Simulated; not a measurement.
# PdRu3Pt: from a guess to a relaxed structure, part 2 of 2

Aim: relax a trial structure of PdRu3Pt and see where it ends.

DFT PBE, scalar-relativistic, plane waves, PAW. The steps go on from the part before.

### Step 4. Spin check on a coarse mesh

The input, input.yaml:

```yaml
crystal:
  lattice:
    - [4.597494942, 0.0, 0.0]
    - [0.0, 4.597494942, 0.0]
    - [0.0, 0.0, 4.597494942]
  atoms:
    - { symbol: Ru, position: [0.0, 0.5, 0.5], spin: 1.0 }
    - { symbol: Ru, position: [0.5, 0.5, 0.0], spin: 1.0 }
    - { symbol: Ru, position: [0.5, 0.0, 0.5], spin: 1.0 }
    - { symbol: Pd, position: [0.5, 0.5, 0.5], spin: 1.0 }
    - { symbol: Pt, position: [0.0, 0.0, 0.0] }
basis:
  ecutwfc: 420
kpoints:
  mp_grid: { grid: [4, 4, 4] }
hamiltonian:
  xc: pbe
scf:
  occupations: { method: gaussian, width: 0.1 }
  lower_state_search: "off"
output:
  forces: true
  stress: true
  eigenvalues: true
  populations: true
magnetization:
  spin_polarized: true
```

Run with:

```bash
> dft run input.yaml --threads 1 --pin off --max-ram 2560MiB --backend cpu --events-out ev --progress --plain --runs-dir out
```

The program printed, cut to the lines that bear on the results:

```text
[...]
SCF converged after 20 iterations
an eigenvalue changed by more than its tolerance at an iteration that met the thresholds in force, so the SCF went on 1 time: the last check found none over its tolerance
Magnetization: 6.1967 μB (45.0984 up, 38.9016 down)
Absolute magnetization: 6.3830 μB (∫|ρ↑−ρ↓|, with the PAW one-centre terms)
Spin contamination: 0.0767 ħ² per cell (⟨S²⟩ above its minimum at these occupations)
Per-site moments (μB) at R_I (Å): [(1.5080152329329815, 0.9482333317875001), (1.508015232932981, 0.9482333317875001), (1.5080152329329806, 0.9482333317875001), (0.49596759926856393, 0.9482333317875001), (0.3632373293384628, 1.3410044381081094)]
Free energy (F): -37121.294973 eV
[...]
E sigma→0 (E₀):  -37121.277053 eV
Entropy (-TS):   -0.035839 eV (-7.168 meV/atom)
Fermi energy:    15.201370 eV
[...]
--- Forces (eV/Å), atoms counted from 1 ---
  atom   1  Ru     0.00000000     0.00000000     0.00000000
  atom   2  Ru     0.00000000    -0.00000000    -0.00000000
  atom   3  Ru     0.00000000    -0.00000000     0.00000000
  atom   4  Pd     0.00000000     0.00000000     0.00000000
  atom   5  Pt    -0.00000000     0.00000000     0.00000000
[...]
--- Stress (GPa, compression-positive) ---
        4.953156       0.000000       0.000000
       -0.000000       4.953156       0.000000
        0.000000       0.000000       4.953156
  P = ⅓ Tr σ = 4.9532 GPa (49.532 kbar)
--- Band table (eV; the first three rows and the last of 20) ---
[...]
--- Löwdin populations: 5 sites ---
  site symbol       q [e]    m [muB]
     0     Ru     16.1532     1.8260
     1     Ru     16.1532     1.8260
     2     Ru     16.1532     1.8260
     3     Pd     16.8492     0.4489
     4     Pt     18.0243     0.3662
  spilling = 0.007941 (of n_electrons = 84.000000)
```

Wall time 28 s (1 thread of AMD EPYC (Zen 3), shared host); peak memory 0.45 GiB.

Per atom:

| atom | moment in the atom's sphere (μB) | Löwdin electrons |
| --- | --- | --- |
| Ru1 | 1.51 | 16.15 |
| Ru2 | 1.51 | 16.15 |
| Ru3 | 1.51 | 16.15 |
| Pd4 | 0.50 | 16.85 |
| Pt5 | 0.36 | 18.02 |

The Löwdin counts miss 0.67 of the 84 electrons, which the atomic orbitals do not span, so they are no charges.

The same cell is solved with trial moments on Pd and Ru. The largest site moment that stays is 1.51 μB and the cell's total 6.20 μB. The workflow keeps spin only above 0.25 μB on a site, so spin is kept from here on.

### Step 5. Final relaxation

The end of the coarse run is made exact in the group found at a tolerance of 0.06 Å and reduced to its primitive cell.

The input, input.yaml:

```yaml
crystal:
  lattice:
    - [4.597494942, 0.0, 0.0]
    - [0.0, 4.597494942, 0.0]
    - [0.0, 0.0, 4.597494942]
  atoms:
    - { symbol: Ru, position: [0.0, 0.5, 0.5], spin: 1.66 }
    - { symbol: Ru, position: [0.5, 0.5, 0.0], spin: 1.66 }
    - { symbol: Ru, position: [0.5, 0.0, 0.5], spin: 1.66 }
    - { symbol: Pd, position: [0.5, 0.5, 0.5], spin: 0.55 }
    - { symbol: Pt, position: [0.0, 0.0, 0.0], spin: 0.4 }
basis:
  ecutwfc: 420
kpoints:
  mp_grid: { grid: [8, 8, 8] }
hamiltonian:
  xc: pbe
scf:
  occupations: { method: gaussian, width: 0.1 }
output:
  forces: true
  stress: true
  eigenvalues: true
  populations: true
magnetization:
  spin_polarized: true
relax:
  adjacent_minimum: "off"
  f_tol: 0.01
  max_steps: 80
  cell: { stress_tol: 0.05 }
```

Run with:

```bash
> dft run input.yaml --threads 1 --pin off --max-ram 2560MiB --backend cpu --events-out ev --progress --plain --runs-dir out
```

The program printed:

```text
Warning: RAYON_NUM_THREADS=1 ignored (pool sized by the plan → 1); use --threads N
[... 10 set-up lines as earlier in the session ...]
Crystal: 5 atoms, lattice volume = 97.177 Å³
Basis set: ecut = 420 eV, 1935 PW (Γ), exchange–correlation on 64×64×64 points (8 copies of the dense FFT grid, shifted against one another)
Bands: 54, of which v1, the nominal top of the filled ones, is band 42 counted from 1 (41 counted from 0)
[... 1 set-up line as earlier in the session ...]
Space group: Pm-3m (ITA 221), of the structure as read, at distance tolerance 4.6e-5 Å
Magnetic group: BNS 221.92 (UNI 1594), of the structure as read, at distance tolerance 4.6e-5 Å
k-points: 35 of 512
[... 7 set-up lines as earlier in the session ...]
Initial density: superposition of atomic densities (chi_scale 0.1, normalization cell)
Starting moments: Σ|m| = 5.93 μB on 5 of 5 sites
[... 2 set-up lines as earlier in the session ...]
SCF iter   1: F=—  HF=-37126.285430 eV  |F-HF|=—  |Δ(HF+E_count)|=         —  Δρ=8.85e-2 (↑8.85e-2 ↓6.68e-2)  dr2=3.63e1  dr2_m=2.95e-1  M=4.004 μB ∫|m|=4.101 μB  β_m=0.30  ethr=3.10e-3  ⟨swp⟩=5.7  Hψ=12298  notcnv=0  defer=25
Mixer restart at iter 1: flushing history
preconditioner: auto → Kerker (q_TF=auto, 2.663 Å⁻¹)  [metal: Δε(μ)=0.008 eV  Ē_g=6.316 eV  σ=0.100 eV  W_gap=0.05  n_scr=26 (ndim 8)  ℏωp=25.0 eV  f_vac=0.000  D(μ)=6.85/eV (n_scr^D=80)]
spin=Collinear: Kerker preconditioning applied to the charge; magnetization (m = ρ↑ − ρ↓) channel mixes plain (no charge-response kernel on spin).
SCF iter   2: F=—  HF=-37121.816307 eV  |F-HF|=—  |Δ(HF+E_count)|=    4.47e0  Δρ=2.80e-2 (↑2.57e-2 ↓2.80e-2)  dr2=3.07e0  dr2_m=8.72e-2  M=4.851 μB ∫|m|=4.926 μB  β_m=0.34  ethr=3.10e-3  ⟨swp⟩=3.0  Hψ=8274  notcnv=0  defer=241
SCF iter   3: F=—  HF=-37121.273000 eV  |F-HF|=—  |Δ(HF+E_count)|=   5.43e-1  Δρ=1.84e-2 (↑1.52e-2 ↓1.84e-2)  dr2=8.44e-1  dr2_m=5.84e-2  M=5.076 μB ∫|m|=5.163 μB  β_m=0.59  ethr=3.10e-3  ⟨swp⟩=2.0  Hψ=4919  notcnv=0  defer=262
SCF iter   4: F=—  HF=-37121.197702 eV  |F-HF|=—  |Δ(HF+E_count)|=   7.53e-2  Δρ=7.07e-3 (↑7.07e-3 ↓5.18e-3)  dr2=3.77e-2  dr2_m=2.15e-2  M=5.400 μB ∫|m|=5.540 μB  β_m=0.79  ethr=1.00e-3  ⟨swp⟩=2.0  Hψ=5614  notcnv=0  defer=262
SCF iter   5: F=—  HF=-37121.267701 eV  |F-HF|=—  |Δ(HF+E_count)|=         —  Δρ=7.54e-3 (↑7.54e-3 ↓7.09e-3)  dr2=7.39e-3  dr2_m=4.53e-2  M=6.080 μB ∫|m|=6.268 μB  β_m=0.79  ethr=4.49e-5  ⟨swp⟩=2.0  Hψ=6174  notcnv=0  defer=262
Mixer restart at iter 5: flushing history
SCF iter   6: F=—  HF=-37121.263140 eV  |F-HF|=—  |Δ(HF+E_count)|=   4.56e-3  Δρ=2.47e-3 (↑2.39e-3 ↓2.47e-3)  dr2=2.16e-3  dr2_m=4.78e-3  M=6.129 μB ∫|m|=6.338 μB  β_m=0.90  ethr=8.79e-6  ⟨swp⟩=2.0  Hψ=6669  notcnv=0  defer=262
SCF iter   7: F=—  HF=-37121.262737 eV  |F-HF|=—  |Δ(HF+E_count)|=   4.03e-4  Δρ=4.57e-4 (↑4.15e-4 ↓4.57e-4)  dr2=5.14e-4  dr2_m=2.29e-5  M=6.152 μB ∫|m|=6.377 μB  β_m=0.82  ethr=2.58e-6  ⟨swp⟩=2.0  Hψ=6579  notcnv=0  defer=262
SCF iter   8: F=—  HF=-37121.262714 eV  |F-HF|=—  |Δ(HF+E_count)|=   2.35e-5  Δρ=1.97e-4 (↑1.15e-4 ↓1.97e-4)  dr2=8.58e-5  dr2_m=4.37e-6  M=6.150 μB ∫|m|=6.377 μB  β_m=0.91  ethr=6.12e-7  ⟨swp⟩=2.0  Hψ=6497  notcnv=0  defer=262
SCF iter   9: F=—  HF=-37121.262046 eV  |F-HF|=—  |Δ(HF+E_count)|=   6.68e-4  Δρ=7.52e-5 (↑4.12e-5 ↓7.52e-5)  dr2=9.25e-6  dr2_m=1.19e-6  M=6.150 μB ∫|m|=6.378 μB  β_m=0.95  ethr=1.02e-7  ⟨swp⟩=2.0  Hψ=6166  notcnv=0  defer=262
SCF iter  10: F=—  HF=-37121.262048 eV  |F-HF|=—  |Δ(HF+E_count)|=   2.04e-6  Δρ=2.38e-5 (↑1.84e-5 ↓2.38e-5)  dr2=1.03e-6  dr2_m=1.45e-7  M=6.150 μB ∫|m|=6.379 μB  β_m=0.98  ethr=1.10e-8  ⟨swp⟩=2.0  Hψ=4754  notcnv=0  defer=262
SCF iter  11: F=—  HF=-37121.262049 eV  |F-HF|=—  |Δ(HF+E_count)|=   4.70e-7  Δρ=4.55e-6 (↑3.70e-6 ↓4.55e-6)  dr2=7.08e-8  dr2_m=2.43e-9  M=6.150 μB ∫|m|=6.379 μB  β_m=0.99  ethr=1.23e-9  ⟨swp⟩=2.0  Hψ=6498  notcnv=0  defer=262
SCF iter  12: F=-37121.262049 eV  HF=-37121.262049 eV  |F-HF|=1.22e-8  |Δ(HF+E_count)|=   1.98e-8  Δρ=1.84e-6 (↑1.28e-6 ↓1.84e-6)  dr2=1.86e-8  dr2_m=2.19e-10  M=6.151 μB ∫|m|=6.379 μB  ethr=8.42e-11  ⟨swp⟩=8.6  Hψ=14458  notcnv=0
SCF 1 converged in 12 iterations: F = -37121.262049 eV  dr2 = 1.86e-8
relax step   1: F+E_penalty+E_count = -37121.26204867 eV  Δ(F+E_penalty+E_count) = +0.000e0 eV  max|allowed force component| = 6.311e-29 eV/Å  Δτ_max = 0.0000 Å  P = +5.485 GPa  Ω = 97.177 Å³  (12 SCF iters, dr2 threshold 1.00e-7 eV, accepted)
[... 22 lines left out ...]
relax step   2: F+E_penalty+E_count = -37121.32697954 eV  Δ(F+E_penalty+E_count) = -6.493e-2 eV  max|allowed force component| = 1.851e-29 eV/Å  Δτ_max = 0.0000 Å  P = -0.963 GPa  Ω = 102.317 Å³  energy of the carried Pulay correction = -1.994e-3 eV  (10 SCF iters, dr2 threshold 5.00e-7 eV, accepted)
[... 13 lines left out ...]
relax step   3: F+E_penalty+E_count = -37121.32995131 eV  Δ(F+E_penalty+E_count) = -2.972e-3 eV  max|allowed force component| = 3.077e-29 eV/Å  Δτ_max = 0.0000 Å  P = -0.095 GPa  Ω = 101.516 Å³  energy of the carried Pulay correction = -1.690e-3 eV  (9 SCF iters, dr2 threshold 5.00e-7 eV, accepted)
[... 11 lines left out ...]
relax step   4: F+E_penalty+E_count = -37121.33000860 eV  Δ(F+E_penalty+E_count) = -5.729e-5 eV  max|allowed force component| = 1.636e-29 eV/Å  Δτ_max = 0.0000 Å  P = -0.001 GPa  Ω = 101.432 Å³  energy of the carried Pulay correction = -1.658e-3 eV  (7 SCF iters, dr2 threshold 2.24e-8 eV, accepted)
[... 12 lines left out ...]
relax step   5: F+E_penalty+E_count = -37121.33146666 eV  Δ(F+E_penalty+E_count) = -1.458e-3 eV  max|allowed force component| = 2.756e-29 eV/Å  Δτ_max = 0.0000 Å  P = -0.014 GPa  Ω = 101.432 Å³  stress off target by 1.44e-2 GPa  SCF on the basis re-selected at this cell (its energy is not comparable with the rows above)  (9 SCF iters)
basis re-selected at this cell: Δ(F+E_penalty+E_count) = -1.458e-3 eV, ΔP = -0.013 GPa vs the last step (what re-selecting the basis moved, of the pressure what is left beyond the Pulay correction that the steps carried, after the strain that the cell walked since its last selection, with what the two solves' SCF thresholds leave and, on support functions, any second-order correction that the steps lacked; it is no measure of the basis error at this ecutwfc). This SCF's stress stands 1.44e-2 GPa from its target on what of the cell is left free (relax.cell.stress_tol is 5.00e-2 GPa) and its largest allowed force component is 2.76e-29 eV/Å (relax.f_tol is 1.00e-2 eV/Å): within both
SCF converged after 9 iterations
Magnetization: 6.3349 μB (45.1674 up, 38.8326 down)
Absolute magnetization: 6.5877 μB (∫|ρ↑−ρ↓|, with the PAW one-centre terms)
Spin contamination: 0.0977 ħ² per cell (⟨S²⟩ above its minimum at these occupations)
Per-site moments (μB) at R_I (Å): [(1.5683367216711446, 0.9618751638187281), (1.5683367216711432, 0.9618751638187281), (1.5683367216711435, 0.9618751638187281), (0.5484995922944224, 0.9618751638187281), (0.32780185368336123, 1.3602969019822877)]
Free energy (F): -37121.331467 eV
Harris-Foulkes:  -37121.331467 eV  (|F-HF|=1.46e-11)
Internal energy: -37121.300774 eV  (E = F + TS)
E sigma→0 (E₀):  -37121.316120 eV
Entropy (-TS):   -0.030693 eV (-6.139 meV/atom)
Fermi energy:    14.322724 eV
--- Per-component energies (eV) ---
  E_band       = -1093.251404
  E_kinetic    = 2687.297076
  E_local      = -10247.042902  (includes V_loc(G=0)·N_el)
  E_nonlocal   = 1460.849555
  E_hartree    = 3757.274034
  E_xc         = -991.017704
  E_vxc        = -1216.695573  (∫ρ·V_xc dr)
  E_paw        = -23592.663665  (= ΣΔE_a)
  E_vpaw       = -1292.207201  (= ΣTr[D̂ρ^β])
  E_aug_tail   = -0.000184  (compensation charges beyond the density's cutoff)
  E_ewald      = -10195.996985
  E_smearing   = -0.030693  (= −TS)
  E_closure    = -0.000000  (closes the sum)
  Σ components = -37121.331467   (vs F -37121.331467, Δ=0.00e0)
--- Forces (eV/Å), atoms counted from 1 ---
  atom   1  Ru     0.00000000    -0.00000000    -0.00000000
  atom   2  Ru    -0.00000000    -0.00000000     0.00000000
  atom   3  Ru     0.00000000    -0.00000000    -0.00000000
  atom   4  Pd    -0.00000000    -0.00000000    -0.00000000
  atom   5  Pt     0.00000000    -0.00000000     0.00000000
  max |Σ_I F_I| component: 4.18e-29 eV/Å
--- Stress (GPa, compression-positive) ---
       -0.014445       0.000000       0.000000
        0.000000      -0.014445      -0.000000
        0.000000      -0.000000      -0.014445
  P = ⅓ Tr σ = -0.0144 GPa (-0.144 kbar)
--- Band table (eV; the first three rows and the last of 70) ---
  k-point 0 ↑: bands = ["-82.9232", "-71.9002", "-58.7027", "-58.6953", "-58.6953", "-37.7180", "-37.7180", "-37.7180", "-37.1534", "-37.1534", "-37.1534", "-28.8660", "-28.8660", "-28.8660", "-28.6590", "-28.6590", "-28.6590", "-28.6544", "-28.6544", "-28.6544", "7.5899", "7.5899", "7.8272", "7.9923", "7.9923", "7.9923", "9.9756", "10.9729", "10.9729", "11.8517", "11.8517", "11.8517", "13.5460", "13.5460", "13.7035", "13.7035", "13.7035", "13.9136", "13.9726", "13.9726", "13.9726", "14.2672", "14.2672", "14.2672", "15.8175", "15.8175", "15.8429", "15.8429", "15.8429", "18.7330", "21.8244", "21.8244", "22.5410", "22.5410"]
[... 3 lines left out ...]
--- Relaxed structure (4 steps of the walk, 4 accepted, 1 SCFs on fresh bases) ---
  F+E_penalty+E_count = -37121.33146666 eV   max|allowed force component| = 2.756e-29 eV/Å   (the final SCF, on the basis selected at the relaxed cell)
  cell:  # Å, volume = 101.4318 Å³
    - [4.663637157908984, 1.2197556314452495e-33, 2.5679065925163143e-34]
    - [1.2197556314452495e-33, 4.663637157908984, 0.0]
    - [2.5679065925163143e-34, 0.0, 4.663637157908984]
  atoms:
    - { symbol: Ru, position: [-1.2479983915341197e-35, 0.5, 0.5] }
    - { symbol: Ru, position: [0.5, 0.5, 4.363630739656364e-37] }
    - { symbol: Ru, position: [0.5, 4.799993813666555e-37, 0.5] }
    - { symbol: Pd, position: [0.5, 0.5, 0.5] }
    - { symbol: Pt, position: [2.76654188889953e-35, -4.538175969187328e-36, 8.727261479122139e-37] }
--- Löwdin populations: 5 sites ---
  site symbol       q [e]    m [muB]
     0     Ru     16.1392     1.8720
     1     Ru     16.1392     1.8720
     2     Ru     16.1392     1.8720
     3     Pd     16.8886     0.5010
     4     Pt     18.0281     0.3219
  spilling = 0.007924 (of n_electrons = 84.000000)
```

It took 4.5 min on 1 thread of AMD EPYC (Zen 3), shared host; peak memory 0.62 GiB.

The steps of the relaxation:

| step | E - E(step 1) (eV/cell) | largest force component (eV/Å) | pressure (GPa) | volume (Å³) |
| --- | --- | --- | --- | --- |
| 1 | 0.0000 | 0.0000 | 5.49 | 97.18 |
| 2 | -0.0649 | 0.0000 | -0.96 | 102.32 |
| 3 | -0.0679 | 0.0000 | -0.09 | 101.52 |
| 4 | -0.0680 | 0.0000 | 0.00 | 101.43 |
| 5 | -0.0694 | 0.0000 | -0.01 | 101.43 |

Step 1 is the start. Step 5 repeats the geometry before it on a plane-wave basis chosen anew for that cell, so its energy need not be comparable with the rows above.

|  | before | after | change |
| --- | --- | --- | --- |
| a (Å) | 4.597 | 4.664 | +1.4 % |
| b (Å) | 4.597 | 4.664 | +1.4 % |
| c (Å) | 4.597 | 4.664 | +1.4 % |
| volume (Å³/atom) | 19.44 | 20.29 | +4.4 % |
| shortest distance (Å) | 2.299 | 2.332 | +1.4 % |
| space group (0.01 Å) | Pm-3m | Pm-3m | same |

The run keeps the 48 symmetry operations of the start, so it could not have lowered the symmetry.

Site by site:

| atom | moment in the atom's sphere (μB) | Löwdin electrons |
| --- | --- | --- |
| Ru1 | 1.57 | 16.14 |
| Ru2 | 1.57 | 16.14 |
| Ru3 | 1.57 | 16.14 |
| Pd4 | 0.55 | 16.89 |
| Pt5 | 0.33 | 18.03 |

The Löwdin counts miss 0.67 of the 84 electrons, which the atomic orbitals do not span, so they are no charges.

### Step 6. Outcome

The summary covers parts 1 to 2. Changes of volume or cell count from the first structure of part 1.

| quantity | value |
| --- | --- |
| symmetry at the end (tolerance 0.05 Å) | space group Pm-3m (No. 221) |
| conventional cell | a = 4.664 Å, b = 4.664 Å, c = 4.664 Å, α = 90.00°, β = 90.00°, γ = 90.00° |
| volume | 20.29 Å³/atom |
| energy over the elements | +2.12 eV/atom |
| gap on the mesh | none (metal) |
| total moment | 6.33 μB/cell |

**Reading.** The space group Pm-3m (No. 221) is kept, and the volume per atom grows by 44.5 % from the first guess. With a positive formation energy it can't be a ground state. No finished test with a distortion of lower symmetry is shown, so the end may be a saddle point. The runs treat Pt without spin-orbit coupling. Other magnetic orders were not searched.
